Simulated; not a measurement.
ZrIn:

```xyz
2
Lattice="1.6183 0.9343 5.1216 -1.6183 0.9343 5.1216 0.0000 -1.8687 5.1216" Properties=species:S:1:pos:R:3 pbc="T T T"
In    0.0000    0.0000    0.0000
Zr    0.0000    0.0000    7.6824
```

The cell comes from a database or a generator and needn't be the stable form of this composition.

A run of the program on this cell left the log below. Logs are shortened: lines on timing, memory, paths and dates and some standing lists are left out, and cuts for length are marked.

```text
Warning: RAYON_NUM_THREADS=1 ignored (pool sized by the plan → 1); use --threads N
LAPW: plane waves up to 6.900 Å⁻¹, error target 1.0e-3 eV per atom; small_component_spin mean_spin; Zr in spheres of 1.554 Å, 22 of its electrons in bands, Dirac shells []; In in spheres of 1.616 Å, 21 of its electrons in bands, Dirac shells [] (how accurate: hamiltonian.pseudopotentials.lapw.basis_error, Limitations)
Engine: dft, x86_64-unknown-linux-gnu
Pseudopotentials: kind: all_electron
Pseudopotential: In, LAPW, valence charge 21, lapw/all_electron/scalar/gaussian/In, Koelling and Harmon's equation, gaussian nucleus
Pseudopotential: Zr, LAPW, valence charge 22, lapw/all_electron/scalar/gaussian/Zr, Koelling and Harmon's equation, gaussian nucleus
Functional definition: RPBE
  parameter kappa = 0.804
  parameter beta = 0.06672455060314922
  exchange = rpbe_x(kappa = kappa, mu = beta*pi^2/3)
  correlation = pbe_c(beta = beta)
Crystal: 2 atoms, lattice volume = 46.464 Å³
Basis set: ecut = 181.40559193726037 eV, 263 PW (Γ), FFT grids on a1−a3, a2−a3, a3, exchange–correlation at level 2
Bands: 26, of which v1, the nominal top of the filled ones, is band 22 counted from 1 (21 counted from 0)
Symmetry: 12 space group operations
Space group: R-3m (ITA 166), of the structure as read, at distance tolerance 3.6e-5 Å
k-points: 116 of 1000
Non-local potential: In, projectors of the file, none
Non-local potential: Zr, projectors of the file, none
Initial density: superposition of atomic densities (chi_scale 0.1, normalization cell, long waves kept (reshape's long-wave potential 0.01 eV rms))
Initial wavefunctions: plane waves of lowest kinetic energy (no species holds an atomic orbital)
Functional: x = rpbe, c = pbe(β = 0.06672455060314922)
iter 1 solved again at ethr=2.37e-3 eV; its pass at ethr=1.00e-1 eV (dr2=1.02e0 eV) is discarded
SCF iter   1: F=—  HF=-257989.006988 eV  |F-HF|=—  |Δ(HF+E_count)|=         —  Δρ=2.32e-2  dr2=1.02e0  ethr=2.37e-3  ⟨swp⟩=2.0  Hψ=19497  notcnv=0
preconditioner: auto → Kerker (q_TF=auto, 2.693 Å⁻¹)  [metal: Δε(μ)=0.016 eV  Ē_g=11.358 eV  σ=0.100 eV  W_gap=0.09  n_scr=16 (ndim 8)  ℏωp=22.5 eV  f_vac=0.000  D(μ)=2.12/eV (n_scr^D=22)]
SCF iter   2: F=—  HF=-257988.730852 eV  |F-HF|=—  |Δ(HF+E_count)|=   2.76e-1  Δρ=1.40e-2  dr2=3.33e-1  ethr=2.37e-3  ⟨swp⟩=2.0  Hψ=9368  notcnv=0
SCF iter   3: F=—  HF=-257988.672231 eV  |F-HF|=—  |Δ(HF+E_count)|=   5.86e-2  Δρ=8.36e-3  dr2=1.34e-1  ethr=7.73e-4  ⟨swp⟩=2.0  Hψ=8553  notcnv=0
iter 4 solved again at ethr=1.70e-5 eV; its pass at ethr=3.11e-4 eV (dr2=7.29e-3 eV) is discarded
SCF iter   4: F=—  HF=-257988.642402 eV  |F-HF|=—  |Δ(HF+E_count)|=   2.98e-2  Δρ=2.62e-3  dr2=7.28e-3  ethr=1.70e-5  ⟨swp⟩=2.0  Hψ=15526  notcnv=0
SCF iter   5: F=—  HF=-257988.641877 eV  |F-HF|=—  |Δ(HF+E_count)|=         —  Δρ=9.27e-4  dr2=1.57e-3  ethr=1.69e-5  ⟨swp⟩=2.0  Hψ=9037  notcnv=0
the basis was enlarged: its passes take 534.6 KiB over the memory plan, 1 of 1 planned eigensolver slots
SCF iter   6: F=—  HF=-257988.640555 eV  |F-HF|=—  |Δ(HF+E_count)|=   1.32e-3  Δρ=3.65e-4  dr2=8.11e-5  ethr=3.65e-6  ⟨swp⟩=2.0  Hψ=9041  notcnv=0
SCF iter   7: F=—  HF=-257988.640562 eV  |F-HF|=—  |Δ(HF+E_count)|=   6.99e-6  Δρ=1.19e-4  dr2=8.52e-6  ethr=1.89e-7  ⟨swp⟩=2.0  Hψ=9037  notcnv=0
SCF iter   8: F=—  HF=-257988.640562 eV  |F-HF|=—  |Δ(HF+E_count)|=   5.24e-7  Δρ=4.16e-5  dr2=2.68e-6  ethr=1.98e-8  ⟨swp⟩=2.0  Hψ=9037  notcnv=0
SCF iter   9: F=—  HF=-257988.640562 eV  |F-HF|=—  |Δ(HF+E_count)|=   8.76e-7  Δρ=1.12e-5  dr2=1.21e-7  ethr=6.24e-9  ⟨swp⟩=2.0  Hψ=9037  notcnv=0
SCF iter  10: F=-257988.640562 eV  HF=-257988.640562 eV  |F-HF|=1.16e-9  |Δ(HF+E_count)|=   1.98e-9  Δρ=3.65e-6  dr2=7.51e-9  ethr=2.81e-10  ⟨swp⟩=2.0  Hψ=9037  notcnv=0
SCF 1 converged in 10 iterations: F = -257988.640562 eV  dr2 = 7.51e-9
SCF converged after 10 iterations
Free energy (F): -257988.640562 eV
Harris-Foulkes:  -257988.640562 eV  (|F-HF|=1.16e-9)
Internal energy: -257988.631602 eV  (E = F + TS)
E sigma→0 (E₀):  -257988.636082 eV
Entropy (-TS):   -0.008959 eV (-4.480 meV/atom)
Fermi energy:    15.650400 eV
--- Per-component energies (eV) ---
  E_band       = -2108.173390
  E_kinetic    = 269155.574080
  E_xc         = -7480.089760
  E_electrostatic = -519664.115922  (all electrons and nuclei)
  E_smearing   = -0.008959  (= −TS)
  E_closure    = 0.000000  (closes the sum)
  E_atoms      = -257979.255384  (free atoms, spherical and without spin; not in F)
  Σ components = -257988.640562   (vs F -257988.640562, Δ=0.00e0)
  Basis errors (estimates in eV, not in F): energy 2.2e-4 per atom: plane waves 1.7e-4 (8.8e-5 summed), levels above the bands 0.0e0, relativity 5.8e-8, radial functions 4.3e-5, core shells 1.1e-6; eigenvalues (radial functions only) 1.4e-6; not estimated: angular momenta, meshes, grids; target (lapw.basis_error) 1.0e-3; muffin-tin radii Zr 1.554 Å, In 1.616 Å
--- Forces (eV/Å), atoms counted from 1 ---
  atom   1  In     0.00000000     0.00000000    -0.00000000
  atom   2  Zr    -0.00000000    -0.00000000     0.00000000
  max |Σ_I F_I| component: 4.47e-30 eV/Å
--- Stress (GPa, compression-positive) ---
        1.590060       0.000000       0.000000
        0.000000       1.590060       0.000000
        0.000000      -0.000000       2.226747
  P = ⅓ Tr σ = 1.8023 GPa (18.023 kbar)
--- Band table (eV; the first three rows and the last of 116) ---
  k-point 0: bands = ["-153.2457", "-153.2457", "-153.2444", "-153.2444", "-153.2270", "-99.5463", "-58.0424", "-58.0424", "-57.9538", "-33.2368", "-11.3876", "-10.8733", "-10.8733", "1.2630", "1.2630", "1.2684", "1.5371", "1.5371", "6.9771", "13.2577", "14.1880", "16.9353", "16.9353", "18.9059", "18.9059", "20.2839"]
  k-point 1: bands = ["-153.2457", "-153.2457", "-153.2444", "-153.2444", "-153.2270", "-99.5462", "-58.0433", "-58.0427", "-57.9537", "-33.2291", "-11.3781", "-10.9391", "-10.8883", "1.2478", "1.2972", "1.2999", "1.5155", "1.5330", "7.1961", "13.4581", "14.2125", "16.6429", "17.1822", "18.7397", "18.8847", "20.3185"]
  k-point 2: bands = ["-153.2457", "-153.2457", "-153.2444", "-153.2444", "-153.2270", "-99.5461", "-58.0455", "-58.0433", "-57.9535", "-33.2089", "-11.3531", "-11.1080", "-10.9272", "1.2060", "1.3819", "1.3875", "1.4598", "1.5227", "7.8482", "13.6940", "14.5140", "16.0751", "17.8928", "18.3318", "18.5914", "20.5948"]
  k-point 115: bands = ["-153.2457", "-153.2457", "-153.2444", "-153.2444", "-153.2270", "-99.5463", "-58.0424", "-58.0424", "-57.9538", "-33.2366", "-11.3972", "-10.8739", "-10.8739", "1.2661", "1.2661", "1.2776", "1.5428", "1.5428", "7.8362", "10.7734", "14.9077", "16.8346", "16.8346", "18.7817", "18.7817", "22.9465"]
```

Problem. What input gives this log?

Solution. Single point with RPBE, no spin polarisation. The files as run (others can give the same):

input.yaml
```yaml
crystal:
  lattice:
    - [1.6183000722, 0.9343259823, 5.1215826104]
    - [-1.6183000722, 0.9343259823, 5.1215826104]
    - [0.0, -1.8686519646, 5.1215826104]
  atoms:
    - { symbol: In, position: [0.0, 0.0, 0.0] }
    - { symbol: Zr, position: [0.5, 0.5, 0.5] }
kpoints:
  mp_grid: { grid: [10, 10, 10] }
scf:
  occupations: { method: gaussian, width: 0.1 }
hamiltonian:
  xc: rpbe
  pseudopotentials: { kind: all_electron, lapw: { basis_error: 0.001 } }
output:
  forces: true
  stress: true
  eigenvalues: true
```

Potentials or basis: all-electron LAPW, scalar-relativistic.
Command:
```console
$ dft run input.yaml --threads 1 --pin off --max-ram 3072MiB --backend cpu --events-out ev --progress --plain --runs-dir out
```

Time and hardware: the RPBE single point behind this (2 atoms in its input) took 26 s of wall time on one thread of Intel Xeon at 2.7 GHz, with a peak memory of 0.49 GiB. The host was shared, and the program was a development build.
